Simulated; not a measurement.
# Co3Sn2S2 (R-3m): equation of state, part 3 of 4

Aim: the bulk modulus of Co3Sn2S2 (R-3m) from energies at several volumes around the relaxed one, with shape and atoms relaxed at each.

DFT PBE, scalar-relativistic, plane waves, PAW. Spin polarisation is switched off on purpose; where the compound carries moments, volume, stiffness and gap are then not the real material's.

### 4 Scaling the volume by 0.960

The input, input.yaml:

```yaml
crystal:
  lattice:
    - [2.6537407555, 1.5321379395, 4.332410324]
    - [-2.6537407555, 1.5321379395, 4.332410324]
    - [0.0, -3.0642758791, 4.332410324]
  atoms:
    - { symbol: Co, position: [0.0, 0.0, 0.5] }
    - { symbol: Co, position: [0.5, 0.0, 0.0] }
    - { symbol: Co, position: [0.0, 0.5, 0.0] }
    - { symbol: Sn, position: [0.5, 0.5, 0.5] }
    - { symbol: Sn, position: [0.0, 0.0, 0.0] }
    - { symbol: S, position: [0.2815375357, 0.2815375357, 0.2815375357] }
    - { symbol: S, position: [0.7184624643, 0.7184624643, 0.7184624643] }
basis:
  ecutwfc: 420
  ecutrho_ratio: 4
kpoints:
  mp_grid: { grid: [8, 8, 8] }
hamiltonian:
  xc: pbe
scf:
  occupations: { method: gaussian, width: 0.05 }
output:
  forces: true
  stress: true
  eigenvalues: true
relax:
  f_tol: 0.01
  max_steps: 40
  cell: { stress_tol: 0.1, fix: [volume] }
```

The run is started by

```console
$ dft run input.yaml --threads 1 --pin off --max-ram 2560MiB --backend cpu --events-out ev --progress --plain --runs-dir out
```

Log:

```text
Warning: RAYON_NUM_THREADS=1 ignored (pool sized by the plan → 1); use --threads N
Engine: dft, x86_64-unknown-linux-gnu
Pseudopotentials: kind: paw
Pseudopotential: Co, paw, valence charge 17, recommended cutoff 420 eV (normal), Co.paw
Pseudopotential: Sn, paw, valence charge 14, recommended cutoff 420 eV (normal), Sn.paw
Pseudopotential: S, paw, valence charge 6, recommended cutoff 420 eV (normal), S.paw
Functional definition: PBE
  parameter kappa = 0.804
  parameter beta = 0.06672455060314922
  exchange = pbe_x(kappa = kappa, mu = beta*pi^2/3)
  correlation = pbe_c(beta = beta)
Crystal: 7 atoms, lattice volume = 105.691 Å³
Basis set: ecut = 420 eV, 2085 PW (Γ), exchange–correlation on 72×72×72 points (8 copies of the dense FFT grid, shifted against one another)
Bands: 55, of which v1, the nominal top of the filled ones, is band 46 counted from 1 (45 counted from 0)
Symmetry: 12 space group operations
Space group: R-3m (ITA 166), of the structure as read, at distance tolerance 4.7e-5 Å
k-points: 65 of 512
Non-local potential: Co, projectors of the file, l = 0: 3, l = 1: 2, l = 2: 3, l = 3: 1
Non-local potential: Sn, projectors of the file, l = 0: 2, l = 1: 2, l = 2: 2, l = 3: 2
Non-local potential: S, projectors of the file, l = 0: 2, l = 1: 2, l = 2: 2
PAW form: soft (Blöchl's): semilocal exchange-correlation on the pseudo side does not see the compensation charge
PAW one-centre angular grid: Co, 590 points (default); XC on 64 Gauss nodes
PAW one-centre angular grid: Sn, 590 points (default); XC on 64 Gauss nodes
PAW one-centre angular grid: S, 110 points (default); XC on 64 Gauss nodes
Initial density: superposition of atomic densities (neutral atoms: chi_scale 0, normalization atom), corrected by the library's trained network
Initial wavefunctions: pseudopotential atomic-orbital guess
Functional: x = pbe(κ = 0.804, μ = 0.2195149727645171), c = pbe(β = 0.06672455060314922)
SCF iter   1: F=—  HF=-29233.294177 eV  |F-HF|=—  |Δ(HF+E_count)|=         —  Δρ=4.54e-3  dr2=8.39e-3  ethr=1.77e-3  ⟨swp⟩=6.6  Hψ=13653  notcnv=0  defer=6
preconditioner: auto → Kerker (q_TF=auto, 2.661 Å⁻¹)  [metal: Δε(μ)=0.011 eV  Ē_g=12.408 eV  σ=0.050 eV  W_gap=0.12  n_scr=26 (ndim 8)  ℏωp=29.6 eV  f_vac=0.000  D(μ)=7.38/eV (n_scr^D=64)]
SCF iter   2: F=—  HF=-29233.290457 eV  |F-HF|=—  |Δ(HF+E_count)|=   3.72e-3  Δρ=2.12e-3  dr2=3.28e-3  ethr=9.22e-6  ⟨swp⟩=2.0  Hψ=5826  notcnv=0  defer=66
SCF iter   3: F=—  HF=-29233.290341 eV  |F-HF|=—  |Δ(HF+E_count)|=   1.17e-4  Δρ=5.58e-4  dr2=4.60e-4  ethr=3.61e-6  ⟨swp⟩=2.0  Hψ=4479  notcnv=0  defer=66
SCF iter   4: F=—  HF=-29233.290265 eV  |F-HF|=—  |Δ(HF+E_count)|=   7.57e-5  Δρ=2.06e-4  dr2=9.98e-5  ethr=5.06e-7  ⟨swp⟩=2.3  Hψ=4831  notcnv=0  defer=66
SCF iter   5: F=—  HF=-29233.290234 eV  |F-HF|=—  |Δ(HF+E_count)|=   3.13e-5  Δρ=1.43e-4  dr2=2.83e-5  ethr=1.10e-7  ⟨swp⟩=2.0  Hψ=4736  notcnv=0  defer=66
SCF iter   6: F=—  HF=-29233.290229 eV  |F-HF|=—  |Δ(HF+E_count)|=   5.09e-6  Δρ=2.54e-5  dr2=5.77e-7  ethr=3.11e-8  ⟨swp⟩=2.3  Hψ=4351  notcnv=0  defer=66
SCF iter   7: F=—  HF=-29233.290229 eV  |F-HF|=—  |Δ(HF+E_count)|=   1.30e-7  Δρ=1.46e-5  dr2=1.52e-7  ethr=1.10e-10  ⟨swp⟩=9.8  Hψ=16446  notcnv=0
SCF iter   8: F=-29233.290229 eV  HF=-29233.290229 eV  |F-HF|=1.30e-8  |Δ(HF+E_count)|=   9.45e-9  Δρ=6.35e-6  dr2=1.80e-8  ethr=1.10e-10  ⟨swp⟩=4.1  Hψ=11218  notcnv=0
SCF 1 converged in 8 iterations: F = -29233.290229 eV  dr2 = 1.80e-8
relax step   1: F+E_penalty+E_count = -29233.29022874 eV  Δ(F+E_penalty+E_count) = +0.000e0 eV  max|allowed force component| = 2.662e-1 eV/Å  Δτ_max = 0.0000 Å  P = +5.161 GPa  Ω = 105.691 Å³  fix = [volume]  reactions: volume +5.161 GPa  (8 SCF iters, dr2 threshold 1.00e-7 eV, accepted)
Initial density: handed on by an earlier stage of this run
Initial wavefunctions: those handed on with the density
iter 1 solved again at ethr=1.71e-7 eV; its pass at ethr=3.10e-3 eV (dr2=1.56e-4 eV) is discarded
SCF iter   1: F=—  HF=-29233.293211 eV  |F-HF|=—  |Δ(HF+E_count)|=         —  Δρ=4.85e-4  dr2=1.70e-4  ethr=1.71e-7  ⟨swp⟩=2.4  Hψ=15138  notcnv=0
preconditioner: auto → Kerker (q_TF=auto, 2.661 Å⁻¹)  [metal: Δε(μ)=0.004 eV  Ē_g=12.399 eV  σ=0.050 eV  W_gap=0.04  n_scr=26 (ndim 8)  ℏωp=29.6 eV  f_vac=0.000  D(μ)=7.84/eV (n_scr^D=88)]
SCF iter   2: F=—  HF=-29233.293179 eV  |F-HF|=—  |Δ(HF+E_count)|=   3.20e-5  Δρ=2.81e-4  dr2=6.80e-5  ethr=1.71e-7  ⟨swp⟩=1.0  Hψ=3575  notcnv=0
SCF iter   3: F=—  HF=-29233.293164 eV  |F-HF|=—  |Δ(HF+E_count)|=   1.54e-5  Δρ=6.90e-5  dr2=5.16e-6  ethr=7.48e-8  ⟨swp⟩=2.1  Hψ=4329  notcnv=0
SCF iter   4: F=—  HF=-29233.293163 eV  |F-HF|=—  |Δ(HF+E_count)|=   1.29e-6  Δρ=2.38e-5  dr2=7.55e-7  ethr=5.67e-9  ⟨swp⟩=2.4  Hψ=5070  notcnv=0
iter 5 did not close the SCF: its close was put off for the readings that it lacked (scf_convergence_deferred on its scf_iter line)
SCF iter   5: F=-29233.293162 eV  HF=-29233.293162 eV  |F-HF|=1.00e-7  |Δ(HF+E_count)|=   1.63e-7  Δρ=8.06e-6  dr2=1.23e-7  ethr=8.29e-10  ⟨swp⟩=2.0  Hψ=4691  notcnv=0
SCF iter   6: F=-29233.293162 eV  HF=-29233.293162 eV  |F-HF|=1.71e-8  |Δ(HF+E_count)|=   4.37e-8  Δρ=3.79e-6  dr2=1.63e-8  ethr=1.35e-10  ⟨swp⟩=2.0  Hψ=11748  notcnv=0
SCF 2 converged in 6 iterations: F = -29233.293162 eV  dr2 = 1.63e-8
relax step   2: F+E_penalty+E_count = -29233.29316230 eV  Δ(F+E_penalty+E_count) = -2.934e-3 eV  max|allowed force component| = 8.873e-2 eV/Å  Δτ_max = 0.0087 Å  P = +4.834 GPa  Ω = 105.691 Å³  energy of the carried Pulay correction = +3.412e-16 eV  fix = [volume]  reactions: volume +4.834 GPa  (6 SCF iters, dr2 threshold 7.00e-7 eV, accepted)
iter 1 solved again at ethr=5.59e-8 eV; its pass at ethr=3.10e-3 eV (dr2=5.08e-5 eV) is discarded
SCF iter   1: F=—  HF=-29233.293753 eV  |F-HF|=—  |Δ(HF+E_count)|=         —  Δρ=3.04e-4  dr2=6.51e-5  ethr=5.59e-8  ⟨swp⟩=3.0  Hψ=16209  notcnv=0
preconditioner: auto → Kerker (q_TF=auto, 2.661 Å⁻¹)  [metal: Δε(μ)=0.003 eV  Ē_g=12.393 eV  σ=0.050 eV  W_gap=0.04  n_scr=26 (ndim 8)  ℏωp=29.6 eV  f_vac=0.000  D(μ)=7.83/eV (n_scr^D=88)]
SCF iter   2: F=—  HF=-29233.293737 eV  |F-HF|=—  |Δ(HF+E_count)|=   1.63e-5  Δρ=1.73e-4  dr2=2.75e-5  ethr=5.59e-8  ⟨swp⟩=1.0  Hψ=3575  notcnv=0
SCF iter   3: F=—  HF=-29233.293729 eV  |F-HF|=—  |Δ(HF+E_count)|=   7.64e-6  Δρ=4.32e-5  dr2=1.84e-6  ethr=3.02e-8  ⟨swp⟩=2.4  Hψ=4612  notcnv=0
iter 4 did not close the SCF: its close was put off for the readings that it lacked (scf_convergence_deferred on its scf_iter line)
SCF iter   4: F=-29233.293729 eV  HF=-29233.293729 eV  |F-HF|=2.37e-7  |Δ(HF+E_count)|=   4.52e-7  Δρ=1.51e-5  dr2=3.15e-7  ethr=2.02e-9  ⟨swp⟩=2.2  Hψ=4366  notcnv=0
iter 5 did not close the SCF: its close was put off for the readings that it lacked (scf_convergence_deferred on its scf_iter line)
SCF iter   5: F=-29233.293729 eV  HF=-29233.293729 eV  |F-HF|=2.51e-8  |Δ(HF+E_count)|=   7.03e-8  Δρ=4.07e-6  dr2=3.18e-8  ethr=3.46e-10  ⟨swp⟩=2.4  Hψ=4663  notcnv=0
SCF iter   6: F=-29233.293729 eV  HF=-29233.293729 eV  |F-HF|=4.58e-9  |Δ(HF+E_count)|=   9.12e-9  Δρ=2.25e-6  dr2=4.79e-9  ethr=3.49e-11  ⟨swp⟩=2.0  Hψ=10770  notcnv=0
SCF 3 converged in 6 iterations: F = -29233.293729 eV  dr2 = 4.79e-9
relax step   3: F+E_penalty+E_count = -29233.29372892 eV  Δ(F+E_penalty+E_count) = -5.666e-4 eV  max|allowed force component| = 2.964e-3 eV/Å  Δτ_max = 0.0039 Å  P = +4.665 GPa  Ω = 105.691 Å³  energy of the carried Pulay correction = +1.566e-15 eV  fix = [volume]  reactions: volume +4.665 GPa  (6 SCF iters, dr2 threshold 4.92e-7 eV, accepted)
Initial wavefunctions: pseudopotential atomic-orbital guess (no wavefunctions were taken with the density)
iter 1 solved again at ethr=2.91e-7 eV; its pass at ethr=3.10e-3 eV (dr2=2.65e-4 eV) is discarded
SCF iter   1: F=—  HF=-29233.293734 eV  |F-HF|=—  |Δ(HF+E_count)|=         —  Δρ=3.85e-6  dr2=7.52e-9  ethr=2.91e-7  ⟨swp⟩=3.0  Hψ=22814  notcnv=0
eigensolver tolerance schedule: the retry pair's looser diagonalisation over-reported the residual by 35203.65 of it (diagonalisation noise at an unbounded share of the residual, at the tolerance the schedule requests for it); recorded, not acted on — ethr = c·dr2/N_el stays at c = 1.0e-1
preconditioner: auto → Kerker (q_TF=auto, 2.661 Å⁻¹)  [metal: Δε(μ)=0.003 eV  Ē_g=12.392 eV  σ=0.050 eV  W_gap=0.04  n_scr=26 (ndim 8)  ℏωp=29.6 eV  f_vac=0.000  D(μ)=7.83/eV (n_scr^D=88)]
SCF iter   2: F=—  HF=-29233.293729 eV  |F-HF|=—  |Δ(HF+E_count)|=   5.70e-6  Δρ=1.56e-6  dr2=1.89e-9  ethr=8.26e-12  ⟨swp⟩=3.2  Hψ=8938  notcnv=0
SCF iter   3: F=—  HF=-29233.293729 eV  |F-HF|=—  |Δ(HF+E_count)|=  2.47e-10  Δρ=8.43e-7  dr2=8.68e-10  ethr=2.08e-12  ⟨swp⟩=2.0  Hψ=4176  notcnv=0
iter 4 did not close the SCF: its close was put off for the readings that it lacked (scf_convergence_deferred on its scf_iter line)
SCF iter   4: F=-29233.293729 eV  HF=-29233.293729 eV  |F-HF|=7.28e-11  |Δ(HF+E_count)|=  1.60e-10  Δρ=2.31e-7  dr2=1.06e-10  ethr=1.00e-12  ⟨swp⟩=2.5  Hψ=5313  notcnv=0
iter 5 did not close the SCF: its close was put off for the readings that it lacked (scf_convergence_deferred on its scf_iter line)
SCF iter   5: F=-29233.293729 eV  HF=-29233.293729 eV  |F-HF|=1.09e-11  |Δ(HF+E_count)|=  2.91e-11  Δρ=1.46e-7  dr2=2.14e-11  ethr=1.00e-12  ⟨swp⟩=1.0  Hψ=3575  notcnv=0
iter 6 did not close the SCF: its close was put off for the readings that it lacked (scf_convergence_deferred on its scf_iter line)
SCF iter   6: F=-29233.293729 eV  HF=-29233.293729 eV  |F-HF|=1.46e-11  |Δ(HF+E_count)|=  7.28e-12  Δρ=6.39e-8  dr2=1.28e-12  ethr=1.00e-12  ⟨swp⟩=1.0  Hψ=3575  notcnv=0
iter 7 did not close the SCF: its close was put off for the readings that it lacked (scf_convergence_deferred on its scf_iter line)
SCF iter   7: F=-29233.293729 eV  HF=-29233.293729 eV  |F-HF|=1.09e-11  |Δ(HF+E_count)|=    0.00e0  Δρ=2.13e-8  dr2=2.40e-13  ethr=1.00e-12  ⟨swp⟩=1.0  Hψ=3575  notcnv=0
SCF iter   8: F=-29233.293729 eV  HF=-29233.293729 eV  |F-HF|=1.09e-11  |Δ(HF+E_count)|=  7.28e-12  Δρ=5.96e-9  dr2=2.31e-14  ethr=1.00e-12  ⟨swp⟩=1.0  Hψ=7415  notcnv=0
SCF 4 converged in 8 iterations: F = -29233.293729 eV  dr2 = 2.31e-14
relax step   4: F+E_penalty+E_count = -29233.29372859 eV  Δ(F+E_penalty+E_count) = +3.291e-7 eV  max|allowed force component| = 2.957e-3 eV/Å  Δτ_max = 0.0000 Å  P = +4.665 GPa  Ω = 105.691 Å³  fix = [volume]  reactions: volume +4.665 GPa  stress off target by 6.34e-2 GPa on what of the cell is left free  SCF on the basis re-selected at this cell (its energy is not comparable with the rows above)  (8 SCF iters)
basis re-selected at this cell: Δ(F+E_penalty+E_count) = +3.291e-7 eV, ΔP = -0.000 GPa vs the last step (what re-selecting the basis moved, of the pressure what is left beyond the Pulay correction that the steps carried, after the strain that the cell walked since its last selection, with what the two solves' SCF thresholds leave and, on support functions, any second-order correction that the steps lacked; it is no measure of the basis error at this ecutwfc). This SCF's stress stands 6.34e-2 GPa from its target on what of the cell is left free (relax.cell.stress_tol is 1.00e-1 GPa) and its largest allowed force component is 2.96e-3 eV/Å (relax.f_tol is 1.00e-2 eV/Å): within both
SCF converged after 8 iterations
Free energy (F): -29233.293729 eV
Harris-Foulkes:  -29233.293729 eV  (|F-HF|=1.09e-11)
Internal energy: -29233.283936 eV  (E = F + TS)
E sigma→0 (E₀):  -29233.288832 eV
Entropy (-TS):   -0.009792 eV (-1.399 meV/atom)
Fermi energy:    14.691572 eV
--- Per-component energies (eV) ---
  E_band       = -919.550165
  E_kinetic    = 1964.581727
  E_local      = -13266.179017  (includes V_loc(G=0)·N_el)
  E_nonlocal   = 1367.981781
  E_hartree    = 6105.328808
  E_xc         = -1439.902084
  E_vxc        = -988.166199  (∫ρ·V_xc dr)
  E_paw        = -14031.676447  (= ΣΔE_a)
  E_vpaw       = -2208.426357  (= ΣTr[D̂ρ^β])
  E_aug_tail   = 0.000286  (compensation charges beyond the density's cutoff)
  E_ewald      = -9933.418992
  E_smearing   = -0.009792  (= −TS)
  E_closure    = 0.000000  (closes the sum)
  Σ components = -29233.293729   (vs F -29233.293729, Δ=0.00e0)
--- Forces (eV/Å), atoms counted from 1 ---
  atom   1  Co     0.00000000     0.00000000    -0.00000000
  atom   2  Co     0.00000000     0.00000000     0.00000000
  atom   3  Co     0.00000000    -0.00000000    -0.00000000
  atom   4  Sn     0.00000000    -0.00000000    -0.00000000
  atom   5  Sn    -0.00000000     0.00000000    -0.00000000
  atom   6  S      0.00000000    -0.00000000     0.00295695
  atom   7  S     -0.00000000     0.00000000    -0.00295695
  max |Σ_I F_I| component: 4.63e-18 eV/Å
--- Stress (GPa, compression-positive) ---
        4.633694       0.000000      -0.000000
       -0.000000       4.633694      -0.000000
        0.000000      -0.000000       4.728833
  P = ⅓ Tr σ = 4.6654 GPa (46.654 kbar)
--- Band table (eV; the first three rows and the last of 65) ---
  k-point 0: bands = ["-80.2247", "-80.2121", "-80.2121", "-43.9414", "-43.8700", "-43.8700", "-43.4311", "-43.3893", "-43.3893", "-43.3388", "-43.3388", "-43.3077", "-7.1037", "-7.1037", "-7.0593", "-7.0330", "-7.0330", "-6.9777", "-6.9540", "-6.9540", "-6.8788", "-6.8788", "-0.7834", "1.2132", "6.0510", "7.8717", "8.3380", "8.4410", "8.4410", "9.6265", "10.5327", "10.5327", "11.7965", "11.8947", "11.8947", "11.9815", "11.9815", "12.4296", "12.8010", "12.8010", "13.2827", "13.2827", "13.7185", "13.8267", "13.8267", "14.6512", "14.8357", "14.8357", "14.9931", "15.4823", "18.1250", "18.1250", "18.6093", "18.6093", "18.9355"]
  k-point 1: bands = ["-80.2243", "-80.2125", "-80.2120", "-43.9388", "-43.8722", "-43.8699", "-43.4295", "-43.3898", "-43.3880", "-43.3404", "-43.3387", "-43.3092", "-7.1031", "-7.1026", "-7.0578", "-7.0309", "-7.0302", "-6.9778", "-6.9556", "-6.9554", "-6.8794", "-6.8784", "-0.7088", "1.1439", "6.0167", "7.6418", "8.3011", "8.4597", "8.4822", "9.6478", "10.3707", "10.6783", "11.6437", "11.7514", "11.7969", "12.0517", "12.1131", "12.5572", "12.8184", "12.8770", "13.3232", "13.3891", "13.7117", "13.8562", "13.8602", "14.6904", "14.8466", "14.9012", "15.3074", "15.5866", "17.7941", "17.9175", "18.6061", "19.0501", "19.2331"]
  k-point 2: bands = ["-80.2231", "-80.2136", "-80.2120", "-43.9318", "-43.8784", "-43.8697", "-43.4250", "-43.3916", "-43.3847", "-43.3443", "-43.3384", "-43.3130", "-7.1015", "-7.1000", "-7.0540", "-7.0252", "-7.0230", "-6.9780", "-6.9601", "-6.9594", "-6.8808", "-6.8772", "-0.4934", "0.9404", "5.9421", "7.0536", "8.2532", "8.5300", "8.8774", "9.5774", "9.9746", "10.8284", "11.4652", "11.6254", "11.7043", "12.0134", "12.2666", "12.7450", "12.9169", "13.0091", "13.4121", "13.5822", "13.6801", "13.8651", "13.9344", "14.7797", "14.8483", "15.1219", "15.6959", "16.2858", "17.3985", "17.6208", "18.4934", "19.9122", "20.1081"]
  k-point 64: bands = ["-80.2247", "-80.2120", "-80.2120", "-43.9414", "-43.8700", "-43.8700", "-43.4315", "-43.3893", "-43.3893", "-43.3388", "-43.3388", "-43.3076", "-7.0955", "-7.0955", "-7.0552", "-7.0052", "-7.0052", "-6.9755", "-6.9677", "-6.9677", "-6.8874", "-6.8874", "0.1143", "0.3879", "5.2528", "6.8376", "8.7381", "8.7381", "9.2873", "9.2873", "9.7606", "10.4242", "10.7473", "11.6076", "11.6076", "12.0543", "12.0543", "12.4586", "13.3397", "13.3397", "13.6867", "13.7876", "13.7876", "14.2366", "14.2366", "14.6495", "15.0990", "15.0990", "16.3561", "17.3243", "18.2991", "18.2991", "18.7420", "20.8272", "20.8272"]
--- Relaxed structure (3 steps of the walk, 3 accepted, 1 SCFs on fresh bases) ---
  F+E_penalty+E_count = -29233.29372859 eV   max|allowed force component| = 2.957e-3 eV/Å   (the final SCF, on the basis selected at the relaxed cell)
  cell:  # Å, volume = 105.6908 Å³
    - [2.65278305695325, 1.5315850120169587, 4.335539032146575]
    - [-2.65278305695325, 1.5315850120169587, 4.335539032146575]
    - [7.892516127778082e-35, -3.0631700240839534, 4.335539032128899]
  atoms:
    - { symbol: Co, position: [0.0, 0.0, 0.5] }
    - { symbol: Co, position: [0.5, -2.7755575615628914e-17, -2.7755575615628914e-17] }
    - { symbol: Co, position: [-2.7755575615628914e-17, 0.5, -2.7755575615628914e-17] }
    - { symbol: Sn, position: [0.5, 0.5, 0.5] }
    - { symbol: Sn, position: [9.533478321866438e-21, 9.533478321866344e-21, 9.533478321122407e-21] }
    - { symbol: S, position: [0.2825059029190975, 0.2825059029190975, 0.28250590291909744] }
    - { symbol: S, position: [0.7174940970809027, 0.7174940970809027, 0.7174940970809027] }
```

It took 47 s on 1 thread of AMD EPYC 9R14 (Zen 4), shared host; peak memory 0.66 GiB.

Step by step:

```csv
step,energy from step 1 (meV/atom),largest force component (eV/Å),pressure (GPa),volume (Å³/atom)
1,0.0,0.266,5.16,15.099
2,-0.4,0.089,4.83,15.099
3,-0.5,0.003,4.67,15.099
4,-0.5,0.003,4.67,15.099
```

Step 1 is the start. Step 4 repeats the geometry before it on a plane-wave basis chosen anew for the final cell, which leaves the energy as it was. The run keeps the 12 symmetry operations that it found, so it can't reach a distortion that breaks them.

Read off: volume 15.099 Å³/atom, pressure 4.67 GPa, metallic.

(Continued in part 4 of 4.)
